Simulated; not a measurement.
# The manganese atom (sextet): density functionals in def2-QZVPP

Aim: run the manganese atom (sextet) with a set of functionals in one basis and compare levels, spin and time.

Computed with an electronic-structure code, Gaussian basis. Level: def2-QZVPP, all electrons in the functionals, frozen cores in the correlation of double hybrids and RPA.

To be run: SPW92, PBE, BLYP, revPBE, r2SCAN, B97M-V, PBE0, B3LYP, r2SCANh, r2SCAN0, BHLYP, CAM-B3LYP, wB97X-V, wB97M-V, HSE06, B2PLYP, PBE-QIDH.

## 1. The atom

A free atom, in its lowest state of this spin that the program finds.

1 atom, charge 0, spin multiplicity 6.

No dispersion term is added; B97M-V, wB97X-V, wB97M-V hold VV10 nonlocal correlation. B3LYP takes the VWN-RPA correlation. HSE06 is the plane-wave form.

## 2. SPW92 (unrestricted)

Contents of in.yaml:

```yaml
crystal:
  periodic: [false, false, false]
  atoms:
    - {symbol: Mn, position_ang: [0.000000, 0.000000, 0.000000]}
basis:
  gaussian: {orbitals: "def2-QZVPP.json"}
magnetization: {spin_polarized: true, initial_magnetization: 5}
hamiltonian: {xc: {name: SPW92}}
```

Launch:

```
dft run in.yaml --threads 1 --pin off --events-out ev --progress --plain --max-ram 2611MiB
```

Output:

```text
Functional definition: SPW92
  name "SPW92"
  cite "Dirac, Proc. Camb. Phil. Soc. 26, 376 (1930) doi:10.1017/S0305004100016108"
  cite "Slater, Phys. Rev. 81, 385 (1951) doi:10.1103/PhysRev.81.385"
  cite "Perdew & Wang, Phys. Rev. B 45, 13244 (1992) doi:10.1103/PhysRevB.45.13244"
  exchange = slater_x
  correlation = pw_c
519 factors; their error is unknown
mean field evaluation 1: about -31247.5499 eV, gradient 5.3e1 eV
mean field evaluation 2: about -31028.2167 eV, gradient 1.8e2 eV
mean field evaluation 4: about -31253.5646 eV, gradient 2.8e1 eV
mean field evaluation 8: about -31255.6005 eV, gradient 1.2e-1 eV
mean field evaluation 16: about -31255.5966 eV, gradient 1.2e-3 eV
mean field evaluation 32: about -31255.5966 eV, gradient 4.8e-6 eV
mean field evaluation 64: about -31255.5966 eV, gradient 3.5e-2 eV
mean field evaluation 96: about -31255.5966 eV, gradient 1.7e-2 eV
mean field evaluation 128: about -31255.5905 eV, gradient 2.2e-1 eV
mean field -31255.59664720 eV, -1148.6219909803 hartree, gradient 4.8e-6 eV, S^2 8.761109; 12 other end points of the search recorded, 0 dependent functions left out
reference -31255.59667526 eV, -1148.6219920113 hartree; 15, 10 occupied and 85, 90 virtual orbitals, 519 factors
Total energy: -31255.59667526 eV, -1148.6219920113 hartree
```

Run time: 8 s. Hardware: 1 thread of Intel Xeon, shared host.

From the report: ⟨S²⟩ of the determinant 8.761 (pure sextet: 8.75).

## 3. PBE (unrestricted)

in.yaml, as its differences from that of step 2:

```diff
@@ -7,2 +7,3 @@
 magnetization: {spin_polarized: true, initial_magnetization: 5}
-hamiltonian: {xc: {name: SPW92}}
+hamiltonian: {xc: {name: PBE}}
+output: {orbitals: {seedname: orbitals}}
```

Launched as before.

Output (excerpt; [...] marks lines left out):

```text
Functional definition: PBE
  name "PBE"
  cite "Perdew, Burke & Ernzerhof, Phys. Rev. Lett. 77, 3865 (1996) doi:10.1103/PhysRevLett.77.3865"
  parent pbe
[...]
519 factors; their error is unknown
[...]
mean field -31313.45929013 eV, -1150.7484038872 hartree, gradient 5.2e-6 eV, S^2 8.762283; 17 other end points of the search recorded, 0 dependent functions left out
reference -31313.45931971 eV, -1150.7484049745 hartree; 15, 10 occupied and 85, 90 virtual orbitals, 519 factors
Total energy: -31313.45931971 eV, -1150.7484049745 hartree
```

It took 55 s on 1 thread of Intel Xeon, shared host.

From the report: ⟨S²⟩ of the determinant 8.762 (pure sextet: 8.75).

## 4. BLYP (unrestricted)

in.yaml, as its differences from that of step 3:

```diff
@@ -7,3 +7,2 @@
 magnetization: {spin_polarized: true, initial_magnetization: 5}
-hamiltonian: {xc: {name: PBE}}
-output: {orbitals: {seedname: orbitals}}
+hamiltonian: {xc: {name: BLYP}}
```

Same command.

Output (excerpt; [...] marks lines left out):

```text
Functional definition: BLYP
  name "BLYP"
  cite "Becke, Phys. Rev. A 38, 3098 (1988) doi:10.1103/PhysRevA.38.3098"
  cite "Lee, Yang & Parr, Phys. Rev. B 37, 785 (1988) doi:10.1103/PhysRevB.37.785"
[...]
519 factors; their error is unknown
[...]
mean field -31321.44552995 eV, -1151.0418927872 hartree, gradient 4.3e-6 eV, S^2 8.758072; 15 other end points of the search recorded, 0 dependent functions left out
reference -31321.44572832 eV, -1151.0419000772 hartree; 15, 10 occupied and 85, 90 virtual orbitals, 519 factors
Total energy: -31321.44572832 eV, -1151.0419000772 hartree
```

It took 14 s on 1 thread of Intel Xeon, shared host.

From the report: ⟨S²⟩ of the determinant 8.758 (pure sextet: 8.75).

## 5. revPBE (unrestricted)

in.yaml, as its differences from that of step 4:

```diff
@@ -7,2 +7,2 @@
 magnetization: {spin_polarized: true, initial_magnetization: 5}
-hamiltonian: {xc: {name: BLYP}}
+hamiltonian: {xc: {name: revPBE}}
```

Launched as before.

Output (excerpt; [...] marks lines left out):

```text
Functional definition: revPBE
  name "revPBE"
  cite "Zhang & Yang, Phys. Rev. Lett. 80, 890 (1998) doi:10.1103/PhysRevLett.80.890"
  cite "Perdew, Burke & Ernzerhof, Phys. Rev. Lett. 77, 3865 (1996) doi:10.1103/PhysRevLett.77.3865"
[...]
519 factors; their error is unknown
[...]
mean field -31317.24299953 eV, -1150.8874526431 hartree, gradient 5.7e-6 eV, S^2 8.765018; 17 other end points of the search recorded, 0 dependent functions left out
reference -31317.24303599 eV, -1150.8874539830 hartree; 15, 10 occupied and 85, 90 virtual orbitals, 519 factors
Total energy: -31317.24303599 eV, -1150.8874539830 hartree
```

It took 31 s on 1 thread of Intel Xeon, shared host.

From the report: ⟨S²⟩ of the determinant 8.765 (pure sextet: 8.75).

## 6. r2SCAN (unrestricted)

in.yaml, as its differences from that of step 5:

```diff
@@ -7,2 +7,2 @@
 magnetization: {spin_polarized: true, initial_magnetization: 5}
-hamiltonian: {xc: {name: revPBE}}
+hamiltonian: {xc: {name: r2SCAN}}
```

Launched as before.

Output (excerpt; [...] marks lines left out):

```text
Functional definition: r2SCAN
  name "r2SCAN"
  cite "Furness, Kaplan, Ning, Perdew & Sun, J. Phys. Chem. Lett. 11, 8208 (2020) doi:10.1021/acs.jpclett.0c02405"
  cite "Furness, Kaplan, Ning, Perdew & Sun, J. Phys. Chem. Lett. 11, 9248 (2020) doi:10.1021/acs.jpclett.0c03077"
  parent r2scan
[...]
519 factors; their error is unknown
[...]
mean field -31319.51912415 eV, -1150.9710986799 hartree, gradient 8.4e-6 eV, S^2 8.779797; 11 other end points of the search recorded, 0 dependent functions left out
reference -31319.51914817 eV, -1150.9710995626 hartree; 15, 10 occupied and 85, 90 virtual orbitals, 519 factors
Total energy: -31319.51914817 eV, -1150.9710995626 hartree
```

Run time: 24 s. Hardware: 1 thread of Intel Xeon, shared host.

From the report: ⟨S²⟩ of the determinant 8.780 (pure sextet: 8.75).

## 7. B97M-V (unrestricted)

in.yaml, as its differences from that of step 6:

```diff
@@ -7,2 +7,2 @@
 magnetization: {spin_polarized: true, initial_magnetization: 5}
-hamiltonian: {xc: {name: r2SCAN}}
+hamiltonian: {xc: {name: B97M-V}}
```

Launched as before.

Output (excerpt; [...] marks lines left out):

```text
Functional definition: B97M-V
  name "B97M-V"
  cite "Mardirossian & Head-Gordon, J. Chem. Phys. 142, 074111 (2015) doi:10.1063/1.4907719"
  cite "Becke, J. Chem. Phys. 107, 8554 (1997) doi:10.1063/1.475007"
  cite "Vydrov & Van Voorhis, J. Chem. Phys. 133, 244103 (2010) doi:10.1063/1.3521275"
  # Of w^i u^j: cxij and so on, Table III.
[...]
  gx(w, u) = cx00 + cx01*u + cx02*u^2 + (cx10 + cx11*u)*w
  gss(w, u) = css00 + css02*u^2 + css10*w + (css32*w^3 + css42*w^4)*u^2
  gos(w, u) = cos00 + cos01*u + cos03*u^3 + cos10*w + cos32*w^3*u^2
[...]
      + integral(e_c_pw_mod_opposite_spin*gos(b97_w_opposite, b97_u_opposite)) + vv10(b, c)
519 factors; their error is unknown
[...]
mean field -31313.06683746 eV, -1150.7339815175 hartree, gradient 3.2e-5 eV, S^2 8.767501; 9 other end points of the search recorded, 0 dependent functions left out
reference -31313.06688172 eV, -1150.7339831443 hartree; 15, 10 occupied and 85, 90 virtual orbitals, 519 factors
Total energy: -31313.06688172 eV, -1150.7339831443 hartree
```

It took 27 s on 1 thread of Intel Xeon, shared host; peak memory 0.28 GiB.

From the report: ⟨S²⟩ of the determinant 8.768 (pure sextet: 8.75).

## 8. PBE0 (unrestricted)

in.yaml, as its differences from that of step 7:

```diff
@@ -7,2 +7,3 @@
 magnetization: {spin_polarized: true, initial_magnetization: 5}
-hamiltonian: {xc: {name: B97M-V}}
+hamiltonian: {xc: {name: PBE0}}
+output: {orbitals: {seedname: orbitals}}
```

The command is unchanged.

Output:

```text
Functional definition: PBE0
  name "PBE0"
  cite "Adamo & Barone, J. Chem. Phys. 110, 6158 (1999) doi:10.1063/1.478522"
  cite "Perdew, Burke & Ernzerhof, Phys. Rev. Lett. 77, 3865 (1996) doi:10.1103/PhysRevLett.77.3865"
  parent pbe
  parameter a = 0.25
  parameter kappa = 0.804
  parameter beta = 0.06672455060314922
  exchange = (1 - a)*pbe_x(kappa = kappa, mu = beta*pi^2/3) + a*exact_x
  correlation = pbe_c(beta = beta)
608 factors; their error is unknown
mean field evaluation 1: about -31307.6197 eV, gradient 4.7e1 eV
mean field evaluation 2: about -31162.2579 eV, gradient 1.7e2 eV
mean field evaluation 4: about -31312.8118 eV, gradient 1.2e1 eV
mean field evaluation 8: about -31313.0368 eV, gradient 6.9e0 eV
mean field evaluation 16: about -31314.4671 eV, gradient 2.0e-2 eV
mean field -31314.46710117 eV, -1150.7854402597 hartree, gradient 2.2e-5 eV, S^2 8.761484; 3 other end points of the search recorded, 0 dependent functions left out
reference -31314.46712338 eV, -1150.7854410761 hartree; 15, 10 occupied and 85, 90 virtual orbitals, 608 factors
Total energy: -31314.46712338 eV, -1150.7854410761 hartree
```

Wall time 3.4 s (1 thread of Intel Xeon, shared host).

From the report: ⟨S²⟩ of the determinant 8.761 (pure sextet: 8.75).

## 9. B3LYP (unrestricted)

in.yaml, as its differences from that of step 8:

```diff
@@ -7,3 +7,2 @@
 magnetization: {spin_polarized: true, initial_magnetization: 5}
-hamiltonian: {xc: {name: PBE0}}
-output: {orbitals: {seedname: orbitals}}
+hamiltonian: {xc: {name: B3LYP}}
```

Same command.

Output (excerpt; [...] marks lines left out):

```text
Functional definition: B3LYP
  name "B3LYP"
  cite "Stephens, Devlin, Chabalowski & Frisch, J. Phys. Chem. 98, 11623 (1994) doi:10.1021/j100096a001"
  cite "Becke, Phys. Rev. A 38, 3098 (1988) doi:10.1103/PhysRevA.38.3098"
  cite "Lee, Yang & Parr, Phys. Rev. B 37, 785 (1988) doi:10.1103/PhysRevB.37.785"
  cite "Vosko, Wilk & Nusair, Can. J. Phys. 58, 1200 (1980) doi:10.1139/p80-159"
[...]
601 factors; their error is unknown
[...]
mean field -31321.16059862 eV, -1151.0314217543 hartree, gradient 4.6e-5 eV, S^2 8.757828; 2 other end points of the search recorded, 0 dependent functions left out
reference -31321.16074815 eV, -1151.0314272493 hartree; 15, 10 occupied and 85, 90 virtual orbitals, 601 factors
Total energy: -31321.16074815 eV, -1151.0314272493 hartree
```

Wall time 3.3 s (1 thread of Intel Xeon, shared host).

From the report: ⟨S²⟩ of the determinant 8.758 (pure sextet: 8.75).

## 10. r2SCANh (unrestricted)

in.yaml, as its differences from that of step 9:

```diff
@@ -7,2 +7,2 @@
 magnetization: {spin_polarized: true, initial_magnetization: 5}
-hamiltonian: {xc: {name: B3LYP}}
+hamiltonian: {xc: {name: r2SCANh}}
```

Launched as before.

Output (excerpt; [...] marks lines left out):

```text
Functional definition: r2SCANh
  name "r2SCANh"
  cite "Bursch, Neugebauer, Ehlert & Grimme, J. Chem. Phys. 156, 134105 (2022) doi:10.1063/5.0086040"
  cite "Furness, Kaplan, Ning, Perdew & Sun, J. Phys. Chem. Lett. 11, 8208 (2020) doi:10.1021/acs.jpclett.0c02405"
  cite "Furness, Kaplan, Ning, Perdew & Sun, J. Phys. Chem. Lett. 11, 9248 (2020) doi:10.1021/acs.jpclett.0c03077"
  parent r2scan
[...]
539 factors; their error is unknown
[...]
mean field -31319.38104467 eV, -1150.9660243528 hartree, gradient 2.4e-5 eV, S^2 8.777417; 5 other end points of the search recorded, 0 dependent functions left out
reference -31319.38106638 eV, -1150.9660251503 hartree; 15, 10 occupied and 85, 90 virtual orbitals, 539 factors
Total energy: -31319.38106638 eV, -1150.9660251503 hartree
```

Run time: 8.5 s. Hardware: 1 thread of Intel Xeon, shared host.

From the report: ⟨S²⟩ of the determinant 8.777 (pure sextet: 8.75).

(Continued in part 2 of 2.)
